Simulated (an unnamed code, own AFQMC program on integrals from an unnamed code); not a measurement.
# The zinc atom (singlet): AFQMC on the coupled-cluster ladder, def2-TZVPP

Aim: compute the zinc atom (singlet) with auxiliary-field quantum Monte Carlo on the same integrals as coupled cluster, and set the energies side by side.

Method: def2-TZVPP, frozen cores; program: unnamed code, Gaussian basis, and an in-house AFQMC program on its integrals; all values are calculated.

Plan: PBE (unrestricted); r2SCAN (unrestricted); PBE0 (unrestricted); B3LYP (unrestricted); wB97M-V (unrestricted); B2PLYP (unrestricted); CCSD(T) on RHF; Phaseless AFQMC, CISD trial on RHF; Phaseless AFQMC, single-determinant trial on RHF; Free-projection AFQMC, CISD trial on RHF; UHF.

## 1. The atom

A free atom, in its lowest state of this spin that the program finds. Outer-core shells of the metal stay frozen.

1 atom, charge 0, spin multiplicity 1.

## 2. PBE (unrestricted)

Contents of in.yaml:

```yaml
crystal:
  periodic: [false, false, false]
  atoms:
    - {symbol: Zn, position_ang: [0.000000, 0.000000, 0.000000]}
basis:
  gaussian: {orbitals: def2-TZVPP}
magnetization: {spin_polarized: true, initial_magnetization: 0}
hamiltonian: {xc: {name: PBE}}
output: {orbitals: {seedname: orbitals}}
```

The run is started by

```sh
dft run in.yaml --threads 1 --pin off --events-out ev --progress --plain --max-ram 1843MiB
```

The log of the run:

```text
Functional definition: PBE
  name "PBE"
  cite "Perdew, Burke & Ernzerhof, Phys. Rev. Lett. 77, 3865 (1996) doi:10.1103/PhysRevLett.77.3865"
  parent pbe
  parameter kappa = 0.804
  parameter beta = 0.06672455060314922
  exchange = pbe_x(kappa = kappa, mu = beta*pi^2/3)
  correlation = pbe_c(beta = beta)
499 factors; their error is unknown
mean field evaluation 1: about -48411.8628 eV, gradient 2.4e1 eV
mean field evaluation 2: about -48408.9003 eV, gradient 5.5e1 eV
mean field evaluation 4: about -48412.5972 eV, gradient 2.8e-1 eV
mean field evaluation 8: about -48412.5899 eV, gradient 3.3e-5 eV
mean field -48412.58988954 eV, -1779.1298632087 hartree, gradient 3.3e-5 eV, S^2 0.000000; 0 other end points of the search recorded, 0 dependent functions left out
reference -48412.58991473 eV, -1779.1298641344 hartree; 15, 15 occupied and 49, 49 virtual orbitals, 499 factors
Total energy: -48412.58991473 eV, -1779.1298641344 hartree
```

It took 1.3 s on 1 thread of Arm Neoverse N1, shared host.

From the report: ⟨S²⟩ of the determinant 0.000 (pure singlet: 0.00).

## 3. r2SCAN (unrestricted)

in.yaml, as its differences from that of step 2:

```diff
@@ -7,3 +7,2 @@
 magnetization: {spin_polarized: true, initial_magnetization: 0}
-hamiltonian: {xc: {name: PBE}}
-output: {orbitals: {seedname: orbitals}}
+hamiltonian: {xc: {name: r2SCAN}}
```

Same command.

The log of the run:

```text
Functional definition: r2SCAN
  name "r2SCAN"
  cite "Furness, Kaplan, Ning, Perdew & Sun, J. Phys. Chem. Lett. 11, 8208 (2020) doi:10.1021/acs.jpclett.0c02405"
  cite "Furness, Kaplan, Ning, Perdew & Sun, J. Phys. Chem. Lett. 11, 9248 (2020) doi:10.1021/acs.jpclett.0c03077"
  parent r2scan
  parameter k0 = 0.174
  parameter k1 = 0.065
  parameter a1 = 4.9479
  exchange = r2scan_x(k0 = k0, k1 = k1, a1 = a1)
  correlation = r2scan_c
499 factors; their error is unknown
mean field evaluation 1: about -48418.9008 eV, gradient 1.6e1 eV
mean field evaluation 2: about -48417.6879 eV, gradient 3.6e1 eV
mean field evaluation 4: about -48419.2459 eV, gradient 1.7e-1 eV
mean field evaluation 8: about -48419.2357 eV, gradient 5.5e-5 eV
mean field -48419.23569234 eV, -1779.3740919566 hartree, gradient 5.5e-5 eV, S^2 0.000000; 0 other end points of the search recorded, 0 dependent functions left out
reference -48419.23570566 eV, -1779.3740924462 hartree; 15, 15 occupied and 49, 49 virtual orbitals, 499 factors
Total energy: -48419.23570566 eV, -1779.3740924462 hartree
```

It took 3 s on 1 thread of Arm Neoverse N1, shared host.

From the report: ⟨S²⟩ of the determinant 0.000 (pure singlet: 0.00).

## 4. PBE0 (unrestricted)

in.yaml, as its differences from that of step 3:

```diff
@@ -7,2 +7,3 @@
 magnetization: {spin_polarized: true, initial_magnetization: 0}
-hamiltonian: {xc: {name: r2SCAN}}
+hamiltonian: {xc: {name: PBE0}}
+output: {orbitals: {seedname: orbitals}}
```

Launched as before.

The log of the run:

```text
Functional definition: PBE0
  name "PBE0"
  cite "Adamo & Barone, J. Chem. Phys. 110, 6158 (1999) doi:10.1063/1.478522"
  cite "Perdew, Burke & Ernzerhof, Phys. Rev. Lett. 77, 3865 (1996) doi:10.1103/PhysRevLett.77.3865"
  parent pbe
  parameter a = 0.25
  parameter kappa = 0.804
  parameter beta = 0.06672455060314922
  exchange = (1 - a)*pbe_x(kappa = kappa, mu = beta*pi^2/3) + a*exact_x
  correlation = pbe_c(beta = beta)
584 factors; their error is unknown
mean field evaluation 1: about -48412.7282 eV, gradient 1.2e1 eV
mean field evaluation 2: about -48412.3050 eV, gradient 2.2e1 eV
mean field evaluation 4: about -48412.8981 eV, gradient 1.1e-1 eV
mean field evaluation 8: about -48412.9806 eV, gradient 2.5e-3 eV
mean field -48412.98063596 eV, -1779.1442228745 hartree, gradient 3.7e-6 eV, S^2 0.000000; 0 other end points of the search recorded, 0 dependent functions left out
reference -48412.98065405 eV, -1779.1442235394 hartree; 15, 15 occupied and 49, 49 virtual orbitals, 584 factors
Total energy: -48412.98065405 eV, -1779.1442235394 hartree
```

It took 1.7 s on 1 thread of Arm Neoverse N1, shared host.

From the report: ⟨S²⟩ of the determinant 0.000 (pure singlet: 0.00).

## 5. B3LYP (unrestricted)

in.yaml, as its differences from that of step 4:

```diff
@@ -7,3 +7,2 @@
 magnetization: {spin_polarized: true, initial_magnetization: 0}
-hamiltonian: {xc: {name: PBE0}}
-output: {orbitals: {seedname: orbitals}}
+hamiltonian: {xc: {name: B3LYP}}
```

The command is unchanged.

The log of the run:

```text
Functional definition: B3LYP
  name "B3LYP"
  cite "Stephens, Devlin, Chabalowski & Frisch, J. Phys. Chem. 98, 11623 (1994) doi:10.1021/j100096a001"
  cite "Becke, Phys. Rev. A 38, 3098 (1988) doi:10.1103/PhysRevA.38.3098"
  cite "Lee, Yang & Parr, Phys. Rev. B 37, 785 (1988) doi:10.1103/PhysRevB.37.785"
  cite "Vosko, Wilk & Nusair, Can. J. Phys. 58, 1200 (1980) doi:10.1139/p80-159"
  parameter a0 = 0.2
  parameter ax = 0.72
  parameter ac = 0.81
  exchange = (1 - a0 - ax)*slater_x + ax*b88_x + a0*exact_x
  correlation = (1 - ac)*vwn_rpa_c + ac*lyp_c
564 factors; their error is unknown
mean field evaluation 1: about -48421.0479 eV, gradient 1.5e1 eV
mean field evaluation 2: about -48420.2877 eV, gradient 2.9e1 eV
mean field evaluation 4: about -48421.3127 eV, gradient 9.4e-2 eV
mean field evaluation 8: about -48421.3768 eV, gradient 7.0e-5 eV
mean field -48421.37680448 eV, -1779.4527763765 hartree, gradient 7.0e-5 eV, S^2 0.000000; 0 other end points of the search recorded, 0 dependent functions left out
reference -48421.37695100 eV, -1779.4527817612 hartree; 15, 15 occupied and 49, 49 virtual orbitals, 564 factors
Total energy: -48421.37695100 eV, -1779.4527817612 hartree
```

Wall time 1.9 s (1 thread of Arm Neoverse N1, shared host).

From the report: ⟨S²⟩ of the determinant 0.000 (pure singlet: 0.00).

## 6. wB97M-V (unrestricted)

in.yaml, as its differences from that of step 5:

```diff
@@ -7,2 +7,3 @@
 magnetization: {spin_polarized: true, initial_magnetization: 0}
-hamiltonian: {xc: {name: B3LYP}}
+hamiltonian: {xc: {name: wB97M-V}}
+output: {orbitals: {seedname: orbitals}}
```

Launched as before.

The log of the run, shortened:

```text
Functional definition: wB97M-V
  name "wB97M-V"
  cite "Mardirossian & Head-Gordon, J. Chem. Phys. 144, 214110 (2016) doi:10.1063/1.4952647"
  cite "Becke, J. Chem. Phys. 107, 8554 (1997) doi:10.1063/1.475007"
  cite "Vydrov & Van Voorhis, J. Chem. Phys. 133, 244103 (2010) doi:10.1063/1.3521275"
  # Of w^i u^j: cxij and so on, Table III.
[...]
  gx(w, u) = 1 - cx + cx01*u + cx10*w
  gss(w, u) = css00 + css04*u^4 + css10*w + css20*w^2 + css43*w^4*u^3
  gos(w, u) = cos00 + cos10*w + (cos20 + cos21*u)*w^2 + (cos60 + cos61*u)*w^6
[...]
      + integral(e_c_pw_mod_opposite_spin*gos(b97_w_opposite, b97_u_opposite)) + vv10(b, c)
536 factors; their error is unknown
69 factors; integrals over basis functions are off by at most 5.0e-5 eV
[...]
mean field -48417.15163292 eV, -1779.2975041858 hartree, gradient 5.8e-6 eV, S^2 0.000000; 0 other end points of the search recorded, 0 dependent functions left out
reference -48417.15166160 eV, -1779.2975052396 hartree; 15, 15 occupied and 49, 49 virtual orbitals, 536 factors
Total energy: -48417.15166160 eV, -1779.2975052396 hartree
```

It took 6 s on 1 thread of Arm Neoverse N1, shared host.

From the report: ⟨S²⟩ of the determinant 0.000 (pure singlet: 0.00).

## 7. B2PLYP (unrestricted)

in.yaml, as its differences from that of step 6:

```diff
@@ -7,3 +7,3 @@
 magnetization: {spin_polarized: true, initial_magnetization: 0}
-hamiltonian: {xc: {name: wB97M-V}}
-output: {orbitals: {seedname: orbitals}}
+hamiltonian: {xc: {name: B2PLYP}}
+correlation: {electrons: outside_noble_gas}
```

Same command.

The log of the run, shortened:

```text
Functional definition: B2PLYP
  name "B2PLYP"
  cite "Grimme, J. Chem. Phys. 124, 034108 (2006) doi:10.1063/1.2148954"
  cite "Becke, Phys. Rev. A 38, 3098 (1988) doi:10.1103/PhysRevA.38.3098"
  cite "Lee, Yang & Parr, Phys. Rev. B 37, 785 (1988) doi:10.1103/PhysRevB.37.785"
[...]
451 factors; integrals over basis functions are off by at most 1.6e-4 eV
[...]
mean field -48408.05008409 eV, -1778.9630284353 hartree, gradient 9.0e-7 eV, S^2 0.000000; 0 other end points of the search recorded, 0 dependent functions left out
9 core orbitals not correlated: weight in the atoms' cores, before any rotation towards them, 1.000 or more for the frozen orbitals, at most 0.000 for the correlated occupied ones
reference -48408.05017160 eV, -1778.9630316515 hartree; 6, 6 occupied and 49, 49 virtual orbitals, 451 factors
second order -15.53882852 eV of doubles, -0.00000000 eV of singles
Total energy: -48412.24565530 eV, -1779.1172128336 hartree
```

Wall time 2.8 s (1 thread of Arm Neoverse N1, shared host).

From the report: ⟨S²⟩ of the determinant 0.000 (pure singlet: 0.00).

## 8. CCSD(T) on RHF

Contents of in.yaml:

```yaml
crystal:
  periodic: [false, false, false]
  atoms:
    - {symbol: Zn, position_ang: [0.000000, 0.000000, 0.000000]}
basis:
  gaussian: {orbitals: def2-TZVPP}
magnetization: {spin_polarized: false}
correlation: {method: ccsd_t, electrons: outside_noble_gas, hamiltonian_folder: ham}
```

Launched as before.

The log of the run, shortened:

```text
Functional definition: HF
  name "HF"
  cite "Fock, Z. Phys. 61, 126 (1930) doi:10.1007/BF01340294"
  parent pbe
[...]
451 factors; integrals over basis functions are off by at most 1.6e-4 eV
[...]
mean field -48376.59475125 eV, -1777.8070662747 hartree, gradient 7.0e-7 eV, S^2 0.000000; 1 other end points of the search recorded, 0 dependent functions left out
9 core orbitals not correlated: weight in the atoms' cores, before any rotation towards them, 1.000 or more for the frozen orbitals, at most 0.000 for the correlated occupied ones
reference -48376.59475125 eV, -1777.8070662747 hartree; 6, 6 occupied and 49, 49 virtual orbitals, 451 factors
second order -13.28986778 eV of doubles, -0.00000000 eV of singles
cycle   1  -11.73077606 eV  change     1.6e0 eV  update   9.9e-2
[...]
cycle   8  -12.23128951 eV  change    1.1e-5 eV  update   5.5e-6
perturbative correction -0.36701410 eV, -0.0134875195 hartree
Total energy: -48389.19305486 eV, -1778.2700453931 hartree
```

Run time: 1.5 s. Hardware: 1 thread of Arm Neoverse N1, shared host.

From the report: correlation -12.5983 eV; T1 0.017; largest double amplitude 0.08.

This run also writes the integrals to the folder ham.

## 9. Phaseless AFQMC, CISD trial on RHF

It reads the integrals that the CCSD(T) run on this determinant wrote.

The run is started by

```sh
afqmc ham --method phaseless --trial cisd --walkers 60 --populations 1 --least-time 40 --time-step 0.005 --steps-per-block 50 --equilibration-blocks 40 --max-blocks 300 --target-error 0.00042 --factor-cut 1e-05 --seed 4536 --release-times 0.24,0.5,1,1.5 --release-step 0.02 --release-every 4 --taylor-order 6
```

The log of the run:

```text
orbitals 55  electrons 6 6  factors 429 of 451
reference energy -1777.80706627 Eh
CCSD correlation -0.44949142 Eh in 9 cycles, weight of the determinant in the CISD state 0.9054
energy of the start -1778.256558 Eh
 block  time / (1/Eh)  mean weight  energy / Eh
     1     0.250  1.0012  -1778.259366
     2     0.500  0.9942  -1778.259560
     3     0.750  0.9985  -1778.258494
     4     1.000  0.9958  -1778.268361
     5     1.250  0.9997  -1778.263821
     6     1.500  1.0033  -1778.274214
     7     1.750  1.0036  -1778.262461
     8     2.000  0.9933  -1778.259892
     9     2.250  1.0024  -1778.263917
    10     2.500  1.0003  -1778.280314
    17     4.250  1.0018  -1778.268233
    25     6.250  0.9953  -1778.269438
    33     8.250  1.0073  -1778.270269
    41    10.250  1.0001  -1778.271483
    49    12.250  1.0000  -1778.272254
    57    14.250  1.0011  -1778.263159
    65    16.250  0.9966  -1778.285390
    73    18.250  1.0006  -1778.283739
    81    20.250  1.0045  -1778.263190
    89    22.250  1.0004  -1778.277037
    97    24.250  1.0011  -1778.265500
   105    26.250  1.0021  -1778.265265
   113    28.250  0.9990  -1778.273994
   121    30.250  0.9971  -1778.269445
   129    32.250  0.9983  -1778.268479
   137    34.250  1.0004  -1778.266610
   145    36.250  1.0033  -1778.269752
   153    38.250  0.9945  -1778.259675
   161    40.250  1.0042  -1778.270421
   169    42.250  1.0018  -1778.288718
   177    44.250  0.9995  -1778.268826
   185    46.250  0.9989  -1778.266152
   193    48.250  1.0069  -1778.272018
   201    50.250  1.0004  -1778.256644
   209    52.250  0.9956  -1778.272982
   217    54.250  1.0013  -1778.258242
   225    56.250  0.9875  -1778.282207
   233    58.250  0.9994  -1778.274919
   241    60.250  1.0007  -1778.263907
   249    62.250  0.9954  -1778.268370
   257    64.250  0.9998  -1778.263153
   265    66.250  1.0035  -1778.256462
   273    68.250  1.0006  -1778.266607
   281    70.250  0.9949  -1778.280168
   289    72.250  0.9999  -1778.266794
   297    74.250  1.0032  -1778.266251
   305    76.250  0.9910  -1778.269842
   313    78.250  1.0030  -1778.268259
   321    80.250  0.9987  -1778.260376
   329    82.250  1.0033  -1778.264618
   337    84.250  1.0006  -1778.265218
blocks merged  error / Eh  count
     1  0.000475  300
     2  0.000535  150
     4  0.000605  75
     8  0.000677  37
    16  0.000573  18
    32  0.000546  9
released: time / (1/Eh)  energy / Eh  error  mean overlap
  0.24  -1778.269630  0.000780  0.9839
  0.50  -1778.269909  0.000635  0.9688
  1.00  -1778.269422  0.000970  0.9478
  1.50  -1778.268095  0.000910  0.9820
energy -1778.270078 +/- 0.000677 Eh
```

Energy -48389.1939 ± 0.0184 eV. Caveats: constraint bias not in the error; error above the target.

## 10. Phaseless AFQMC, single-determinant trial on RHF

It reads the integrals that the CCSD(T) run on this determinant wrote.

The run is started by

```sh
afqmc ham --method phaseless --trial hf --walkers 120 --populations 1 --least-time 40 --time-step 0.005 --steps-per-block 20 --equilibration-blocks 160 --max-blocks 600 --target-error 0.00126 --factor-cut 1e-05 --seed 2752 --taylor-order 6
```

The log of the run:

```text
orbitals 55  electrons 6 6  factors 429 of 451
reference energy -1777.80706627 Eh
CCSD correlation -0.44949142 Eh in 9 cycles, weight of the determinant in the CISD state 0.9054
energy of the start -1777.807067 Eh
 block  time / (1/Eh)  mean weight  energy / Eh
     1     0.100  1.0124  -1778.105510
     2     0.200  1.0082  -1778.167421
     3     0.300  1.0019  -1778.198141
     4     0.400  1.0024  -1778.210111
     5     0.500  1.0024  -1778.199860
     6     0.600  1.0019  -1778.203405
     7     0.700  0.9981  -1778.217433
     8     0.800  1.0013  -1778.204419
     9     0.900  1.0038  -1778.280286
    10     1.000  0.9960  -1778.253370
    20     2.000  1.0019  -1778.274753
    39     3.900  0.9989  -1778.269269
    58     5.800  1.0076  -1778.214730
    77     7.700  1.0018  -1778.297866
    96     9.600  0.9971  -1778.280536
   115    11.500  1.0003  -1778.223031
   134    13.400  1.0000  -1778.233778
   153    15.300  1.0011  -1778.255260
   172    17.200  1.0017  -1778.341912
   191    19.100  1.0039  -1778.220266
   210    21.000  1.0027  -1778.307039
   229    22.900  1.0017  -1778.254002
   248    24.800  1.0013  -1778.220735
   267    26.700  1.0048  -1778.317873
   286    28.600  1.0050  -1778.264934
   305    30.500  0.9985  -1778.225255
   324    32.400  1.0023  -1778.262526
   343    34.300  0.9981  -1778.280140
   362    36.200  0.9968  -1778.257125
   381    38.100  0.9972  -1778.302626
   400    40.000  0.9954  -1778.256225
   419    41.900  0.9998  -1778.216347
   438    43.800  0.9985  -1778.273361
   457    45.700  0.9997  -1778.271968
   476    47.600  0.9988  -1778.274875
   495    49.500  1.0005  -1778.255974
   514    51.400  0.9986  -1778.288896
   533    53.300  0.9981  -1778.248337
   552    55.200  0.9932  -1778.222326
   571    57.100  0.9962  -1778.266417
   590    59.000  1.0047  -1778.242014
   609    60.900  0.9973  -1778.269146
   628    62.800  0.9945  -1778.244444
   647    64.700  1.0020  -1778.244368
   666    66.600  0.9951  -1778.302228
   685    68.500  1.0000  -1778.263105
   704    70.400  0.9960  -1778.323164
   723    72.300  1.0036  -1778.290833
   742    74.200  0.9945  -1778.181116
blocks merged  error / Eh  count
     1  0.001503  600
     2  0.001848  300
     4  0.002272  150
     8  0.002453  75
    16  0.002588  37
    32  0.002934  18
    64  0.003315  9
energy -1778.266988 +/- 0.002934 Eh
```

Energy -48389.1099 ± 0.0798 eV. Caveats: constraint bias not in the error; error above the target.

## 11. Free-projection AFQMC, CISD trial on RHF

It reads the integrals that the CCSD(T) run on this determinant wrote.

The run is started by

```sh
afqmc ham --method free --trial cisd --walkers 60 --time-step 0.03 --max-blocks 80 --target-error 0.00042 --factor-cut 1e-05 --seed 2455 --times 0,0.21,0.42,0.81,1.2,1.8,2.4,3 --taylor-order 8
```

The log of the run:

```text
orbitals 55  electrons 6 6  factors 429 of 451
reference energy -1777.80706627 Eh
CCSD correlation -0.44949142 Eh in 9 cycles, weight of the determinant in the CISD state 0.9054
repeat  energy at the last time / Eh  error
    10  -1778.270640  0.004532
    20  -1778.272463  0.004377
    30  -1778.271558  0.003396
    40  -1778.271562  0.002741
    50  -1778.269849  0.002627
    60  -1778.269193  0.002362
    70  -1778.271797  0.002557
    80  -1778.271352  0.002303
time / (1/Eh)  energy / Eh  error  mean overlap
  0.00  -1778.257036  0.000741  1.1052
  0.21  -1778.265565  0.000553  1.0936
  0.42  -1778.267874  0.000591  1.0824
  0.81  -1778.268188  0.000744  1.0708
  1.20  -1778.268162  0.000840  1.0939
  1.80  -1778.266783  0.000969  1.1330
  2.40  -1778.266297  0.001417  1.1777
  3.00  -1778.271352  0.002303  1.1544
energy -1778.271352 +/- 0.002303 Eh
```

Energy -48389.2286 ± 0.0627 eV. The run doesn't count as converged. Caveats: remainder of the start not in the error; error above the target.

## 12. UHF

Contents of in.yaml:

```yaml
crystal:
  periodic: [false, false, false]
  atoms:
    - {symbol: Zn, position_ang: [0.000000, 0.000000, 0.000000]}
basis:
  gaussian: {orbitals: def2-TZVPP}
magnetization: {spin_polarized: true, initial_magnetization: 0}
hamiltonian: {xc: hf}
output: {orbitals: {seedname: orbitals}}
```

The run is started by

```sh
dft run in.yaml --threads 1 --pin off --events-out ev --progress --plain --max-ram 1843MiB
```

The log of the run:

```text
Functional definition: HF
  name "HF"
  cite "Fock, Z. Phys. 61, 126 (1930) doi:10.1007/BF01340294"
  parent pbe
  exchange = exact_x
  correlation = 0
451 factors; integrals over basis functions are off by at most 1.6e-4 eV
mean field evaluation 1: about -48376.5947 eV, gradient 1.1e-1 eV
mean field evaluation 2: about -48376.5947 eV, gradient 1.1e-1 eV
mean field evaluation 4: about -48376.5948 eV, gradient 4.0e-5 eV
mean field evaluation 8: about -48376.2425 eV, gradient 2.6e0 eV
mean field evaluation 16: about -48366.6811 eV, gradient 1.0e1 eV
mean field -48376.59475125 eV, -1777.8070662747 hartree, gradient 4.0e-5 eV, S^2 0.000000; 1 other end points of the search recorded, 0 dependent functions left out
reference -48376.59475125 eV, -1777.8070662747 hartree; 15, 15 occupied and 49, 49 virtual orbitals, 451 factors
Total energy: -48376.59475125 eV, -1777.8070662747 hartree
```

It took 1.2 s on 1 thread of Arm Neoverse N1, shared host; peak memory 0.37 GiB.

From the report: ⟨S²⟩ of the determinant 0.000 (pure singlet: 0.00).

## 13. All levels side by side

On the RHF determinant, counted from CCSD(T) (a yardstick, not exact):

```
                                                             level  energy (eV)  from CCSD(T) (kcal/mol)  statistical error (kcal/mol)
                                                                HF  -48376.5948                  +290.52                                      
                                                               MP2  -48389.8846                   -15.95                                      
                                                              CCSD  -48388.8260                    +8.46                                      
                                                           CCSD(T)  -48389.1931                     0.00                                      
               Phaseless AFQMC, CISD trial, step 0.005, 60 walkers  -48389.1939                    -0.02                          0.43
Phaseless AFQMC, single-determinant trial, step 0.005, 120 walkers  -48389.1099                    +1.92                          1.84
```

The functionals' totals stand on their own zeros and serve differences with other points: PBE -48412.590 eV; r2SCAN -48419.236 eV; PBE0 -48412.981 eV; B3LYP -48421.377 eV; wB97M-V -48417.152 eV; B2PLYP -48412.246 eV.

## 14. What came out

| quantity | value |
| --- | --- |
| Phaseless AFQMC, CISD trial on RHF from CCSD(T) | -0.02 ± 0.43 kcal/mol |
| Phaseless AFQMC, single-determinant trial on RHF from CCSD(T) | +1.92 ± 1.84 kcal/mol |

In words: On RHF the phaseless walk with the CISD trial lies -0.02 kcal/mol from CCSD(T), within three error bars. Error bars are statistical and leave out the constraint, the time step and what remains of the start.
